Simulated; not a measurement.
# LuSb: from a guess to a relaxed structure, part 3 of 3

The task: take a trial cell of LuSb to zero force and stress.

DFT PBE, scalar-relativistic, plane waves, PAW. Earlier steps stand in the parts before.

**4. Another rough relaxation**

The end of the coarse run is made exact in the group found at a tolerance of 0.06 Å and reduced to its primitive cell.

The input, input.yaml:

```yaml
crystal:
  lattice:
    - [4.4822709139, 0.0, 0.0]
    - [-2.2411354569, 3.8817604781, 0.0]
    - [0.0, 0.0, 3.3934818262]
  atoms:
    - { symbol: Lu, position: [0.6666666667, 0.3333333333, 0.0] }
    - { symbol: Sb, position: [0.0, 0.0, 0.5] }
basis:
  ecutwfc: 420
kpoints:
  mp_grid: { grid: [6, 6, 6] }
hamiltonian:
  xc: pbe
scf:
  occupations: { method: gaussian, width: 0.1 }
  lower_state_search: "off"
output:
  forces: true
  stress: true
  eigenvalues: true
relax:
  adjacent_minimum: "off"
  f_tol: 0.04
  max_steps: 70
  cell: { stress_tol: 0.4 }
```

Launch:

```console
dft run input.yaml --threads 1 --pin off --max-ram 2560MiB --backend cpu --events-out ev --progress --plain --runs-dir out
```

The program printed, shortened:

```text
[...]
relax step   4: F+E_penalty+E_count = -21218.39429260 eV  Δ(F+E_penalty+E_count) = -1.580e-5 eV  max|allowed force component| = 9.252e-18 eV/Å  Δτ_max = 0.0000 Å  P = +0.035 GPa  Ω = 58.682 Å³  stress off target by 4.47e-2 GPa  SCF on the basis re-selected at this cell (its energy is not [...]
SCF converged after 5 iterations
Free energy (F): -21218.394293 eV
[...]
E sigma→0 (E₀):  -21218.389449 eV
[...]
  F+E_penalty+E_count = -21218.39429260 eV   max|allowed force component| = 9.252e-18 eV/Å   (the final SCF, on the basis selected at the relaxed cell)
  cell:  # Å, volume = 58.6817 Å³
    - [4.348881821056428, -2.8008511118559014e-11, 0.0]
    - [-2.174440910503958, 3.766242135105202, 0.0]
    - [0.0, 0.0, 3.5827505656578373]
  atoms:
    - { symbol: Lu, position: [0.6666666666666667, 0.3333333333333333, 0.0] }
    - { symbol: Sb, position: [-2.7755575615628914e-17, 6.615314384638608e-35, 0.49999999999999994] }
```

It took 20 s on 1 thread of Arm Neoverse V2, shared host; peak memory 0.36 GiB.

**5. Relaxation on the finer mesh**

The end of the coarse run is made exact in the group found at a tolerance of 0.06 Å and reduced to its primitive cell.

The input, input.yaml:

```yaml
crystal:
  lattice:
    - [4.3488818211, 0.0, 0.0]
    - [-2.1744409105, 3.7662421351, 0.0]
    - [0.0, 0.0, 3.5827505657]
  atoms:
    - { symbol: Lu, position: [0.6666666667, 0.3333333333, 0.0] }
    - { symbol: Sb, position: [0.0, 0.0, 0.5] }
basis:
  ecutwfc: 420
kpoints:
  mp_grid: { grid: [12, 12, 16] }
hamiltonian:
  xc: pbe
scf:
  occupations: { method: gaussian, width: 0.1 }
output:
  forces: true
  stress: true
  eigenvalues: true
  write_density: true
  write_potential: true
  elf: true
  volumetric_format: npy
relax:
  adjacent_minimum: "off"
  f_tol: 0.01
  max_steps: 80
  cell: { stress_tol: 0.05 }
```

Launch:

```console
dft run input.yaml --threads 1 --pin off --max-ram 2560MiB --backend cpu --events-out ev --progress --plain --runs-dir out
```

The program printed, shortened:

```text
Warning: RAYON_NUM_THREADS=1 ignored (pool sized by the plan → 1); use --threads N
[...]
Pseudopotentials: kind: paw
Pseudopotential: Lu, paw, valence charge 25, recommended cutoff 420 eV (normal), Lu.paw
Pseudopotential: Sb, paw, valence charge 15, recommended cutoff 420 eV (normal), Sb.paw
Functional definition: PBE
[...]
Crystal: 2 atoms, lattice volume = 58.682 Å³
[...]
--- Relaxed structure (5 steps of the walk, 5 accepted, 1 SCFs on fresh bases) ---
  F+E_penalty+E_count = -21218.42622977 eV   max|allowed force component| = 2.313e-18 eV/Å   (the final SCF, on the basis selected at the relaxed cell)
  cell:  # Å, volume = 58.5613 Å³
    - [4.204795591323613, -2.7911047134005867e-11, 0.0]
    - [-2.1023977956376347, 3.641459799821015, 0.0]
    - [0.0, 0.0, 3.824637356586926]
  atoms:
    - { symbol: Lu, position: [0.6666666666666666, 0.3333333333333333, 0.0] }
    - { symbol: Sb, position: [-2.775557561562892e-17, -1.1931884291809784e-33, 0.5] }
```

Run time: 3.7 min. Hardware: 1 thread of Arm Neoverse V2, shared host; peak memory 0.53 GiB.

Step by step:

| step | E - E(step 1) (eV/cell) | largest force component (eV/Å) | pressure (GPa) | volume (Å³) |
| --- | --- | --- | --- | --- |
| 1 | 0.0000 | 0.0000 | 0.19 | 58.68 |
| 2 | -0.0233 | 0.0000 | 0.32 | 58.56 |
| 3 | -0.0521 | 0.0000 | -0.09 | 58.61 |
| 4 | -0.0524 | 0.0000 | 0.03 | 58.58 |
| 5 | -0.0526 | 0.0000 | 0.01 | 58.56 |
| 6 | -0.0528 | 0.0000 | 0.01 | 58.56 |

Step 1 is the start. Step 6 repeats the geometry before it on a plane-wave basis chosen anew for that cell, so its energy need not be comparable with the rows above.

|  | before | after | change |
| --- | --- | --- | --- |
| a (Å) | 4.349 | 4.205 | -3.3 % |
| b (Å) | 4.349 | 4.205 | -3.3 % |
| c (Å) | 3.583 | 3.825 | +6.8 % |
| volume (Å³/atom) | 29.34 | 29.28 | -0.2 % |
| shortest distance (Å) | 3.084 | 3.090 | +0.2 % |
| space group (0.01 Å) | P-6m2 | P-6m2 | same |

The run keeps the 12 symmetry operations of the start, so it could not have lowered the symmetry.

Density in a lattice plane of the grid's cell (edges 4.20 and 3.82 Å, at 0.333 of the third edge), which holds Lu.

Ten even steps from '0' (0.07 e/Å³) to '9' (43.04 e/Å³):
```
000000000000014676410000
000000000000012333210000
000000000000000111000000
000000000000000000000000
000000000000000000000000
000000000000000000000000
000000000000000000000000
000000000000000000000000
000000000000000000000000
000000000000000000000000
000000000000000000000000
000000000000000000000000
000000000000000000000000
000000000000000000000000
000000000000000111000000
000000000000012333210000
000000000000014676410000
000000000000025898520000
```
Columns run along the first of these edges and rows up along the second, over one cell in 24 and 18 even steps from the bottom left corner. Atoms in the plane (fractional): Lu at (0.67, 0.00).

ELF in the same plane.

Ten even steps from '0' (0.06) to '9' (0.86):
```
001222100015899999998510
012333210013799999986310
134555431002468898864200
356666653210134555431112
566666665321001111100124
666666666542100000001245
666666666653210000012456
665555666665321101123566
665555566665421111234566
665555666665321101123566
666666666653210000012456
666666666542100000001245
566666665321001111100124
356666653210134555431112
134555431002468898864200
012333210013799999986310
001222100015899999998510
001111100025899999998520
```
Columns run along the first of these edges and rows up along the second, over one cell in 24 and 18 even steps from the bottom left corner. Atoms in the plane (fractional): Lu at (0.67, 0.00).

Both are smooth fields of the valence electrons: close to the nuclei they are not physical.

Maxima of ELF outside the ion cores: 0.68 on the Sb–Lu line, 1.4 Å from Sb; 0.67 beside Sb, off the lines to its neighbours, 1.5 Å from Sb.

**6. Variant: scf.algorithm direct_min**

The input, input.yaml:

```yaml
crystal:
  lattice:
    - [4.2047955913, 0.0, 0.0]
    - [-2.1023977956, 3.6414597998, 0.0]
    - [0.0, 0.0, 3.8246373566]
  atoms:
    - { symbol: Lu, position: [0.6666666667, 0.3333333333, 0.0] }
    - { symbol: Sb, position: [0.0, 0.0, 0.5] }
basis:
  ecutwfc: 420
kpoints:
  mp_grid: { grid: [12, 12, 16] }
hamiltonian:
  xc: pbe
scf:
  occupations: { method: gaussian, width: 0.1 }
  algorithm: direct_min
output:
  forces: true
  eigenvalues: true
  stress: true
```

Launch:

```console
dft run input.yaml --threads 1 --pin off --max-ram 2560MiB --backend cpu --events-out ev --progress --plain --runs-dir out
```

The program printed, shortened:

```text
Warning: RAYON_NUM_THREADS=1 ignored (pool sized by the plan → 1); use --threads N
[...]
Pseudopotentials: kind: paw
Pseudopotential: Lu, paw, valence charge 25, recommended cutoff 420 eV (normal), Lu.paw
Pseudopotential: Sb, paw, valence charge 15, recommended cutoff 420 eV (normal), Sb.paw
Functional definition: PBE
[...]
Crystal: 2 atoms, lattice volume = 58.561 Å³
[...]
Entropy (-TS):   -0.001874 eV (-0.937 meV/atom)
Fermi energy:    11.878621 eV
[...]
--- Forces (eV/Å), atoms counted from 1 ---
  atom   1  Lu     0.00000000    -0.00000000     0.00000000
  atom   2  Sb     0.00000000    -0.00000000     0.00000000
[...]
--- Stress (GPa, compression-positive) ---
        0.005265       0.000000       0.000000
        0.000000       0.005265       0.000000
        0.000000       0.000000       0.034415
  P = ⅓ Tr σ = 0.0150 GPa (0.150 kbar)
--- Band table (eV; the first three rows and the last of 171) ---
[... band rows left out ...]
[...]
```

Run time: 55 s. Hardware: 1 thread of Arm Neoverse V2, shared host; peak memory 0.79 GiB.

```
    run     ending  energy change  pressure (GPa)  gap (eV)  force (eV/Å)  cycles     time
 step 5  converged              0             0.0      0.00          0.00       -  3.7 min
variant  converged   0.0 meV/atom             0.0      0.00          0.00       5     55 s
```

Same state: the changed solver leaves the energy within 0.5 meV/atom.

**7. Relaxing again on a mesh for the new cell**

The input, input.yaml:

```yaml
crystal:
  lattice:
    - [4.2047955913, 0.0, 0.0]
    - [-2.1023977956, 3.6414597998, 0.0]
    - [0.0, 0.0, 3.8246373566]
  atoms:
    - { symbol: Lu, position: [0.6666666667, 0.3333333333, 0.0] }
    - { symbol: Sb, position: [0.0, 0.0, 0.5] }
basis:
  ecutwfc: 420
kpoints:
  mp_grid: { grid: [18, 18, 14] }
hamiltonian:
  xc: pbe
scf:
  occupations: { method: gaussian, width: 0.1 }
output:
  forces: true
  stress: true
  eigenvalues: true
relax:
  adjacent_minimum: "off"
  f_tol: 0.01
  max_steps: 80
  cell: { stress_tol: 0.05 }
```

Launch:

```console
dft run input.yaml --threads 1 --pin off --max-ram 2560MiB --backend cpu --events-out ev --progress --plain --runs-dir out
```

The program printed, shortened:

```text
Warning: RAYON_NUM_THREADS=1 ignored (pool sized by the plan → 1); use --threads N
[...]
Pseudopotentials: kind: paw
Pseudopotential: Lu, paw, valence charge 25, recommended cutoff 420 eV (normal), Lu.paw
Pseudopotential: Sb, paw, valence charge 15, recommended cutoff 420 eV (normal), Sb.paw
Functional definition: PBE
[...]
Crystal: 2 atoms, lattice volume = 58.561 Å³
[...]
  F+E_penalty+E_count = -21218.42567246 eV   max|allowed force component| = 1.619e-17 eV/Å   (the final SCF, on the basis selected at the relaxed cell)
  cell:  # Å, volume = 58.5765 Å³
    - [4.202755547106582, -2.8853392258886586e-11, 0.0]
    - [-2.1013777735283026, 3.639693069704694, 0.0]
    - [0.0, 0.0, 3.8293479717401335]
  atoms:
    - { symbol: Lu, position: [0.6666666666666666, 0.33333333333333337, 0.0] }
    - { symbol: Sb, position: [-2.7755575615628914e-17, -5.641488267768266e-34, 0.4999999999999999] }
```

Run time: 2.6 min. Hardware: 1 thread of Arm Neoverse V2, shared host; peak memory 0.68 GiB.

The steps of the relaxation:

```
step  energy from step 1 (eV/cell)  largest force component (eV/Å)  pressure (GPa)  volume (Å³)
   1                        0.0000                          0.0000            0.02        58.56
   2                        0.0000                          0.0000           -0.01        58.58
   3                        0.0000                          0.0000           -0.01        58.58
```

Step 1 is the start. Step 3 repeats the geometry before it on a plane-wave basis chosen anew for that cell, so its energy need not be comparable with the rows above.

|  | before | after | change |
| --- | --- | --- | --- |
| a (Å) | 4.205 | 4.203 | 0.0 % |
| b (Å) | 4.205 | 4.203 | 0.0 % |
| c (Å) | 3.825 | 3.829 | +0.1 % |
| volume (Å³/atom) | 29.28 | 29.29 | 0.0 % |
| shortest distance (Å) | 3.090 | 3.091 | 0.0 % |
| space group (0.01 Å) | P-6m2 | P-6m2 | same |

Forces and stress were held to the start's 12 operations: a distortion of lower symmetry was not tested.

**8. Summary of results**

The summary covers parts 1 to 3. Changes of volume or cell count from the first structure of part 1.

| quantity | value |
| --- | --- |
| symmetry at the end (tolerance 0.05 Å) | space group P-6m2 (No. 187) |
| conventional cell | a = 4.203 Å, b = 4.203 Å, c = 3.829 Å, α = 90.00°, β = 90.00°, γ = 120.00° |
| volume | 29.29 Å³/atom |
| energy over the elements | -0.76 eV/atom |
| gap on the mesh | none (metal) |

What this shows: The space group P-6m2 (No. 187) is kept, and the volume per atom shrinks by 18.1 % from the first guess. A negative formation energy is needed for stability but isn't enough; other structures and compounds were not set against it here. No finished test with a distortion of lower symmetry is shown, so the end may be a saddle point. Spin-orbit coupling is left out for Lu, Sb.
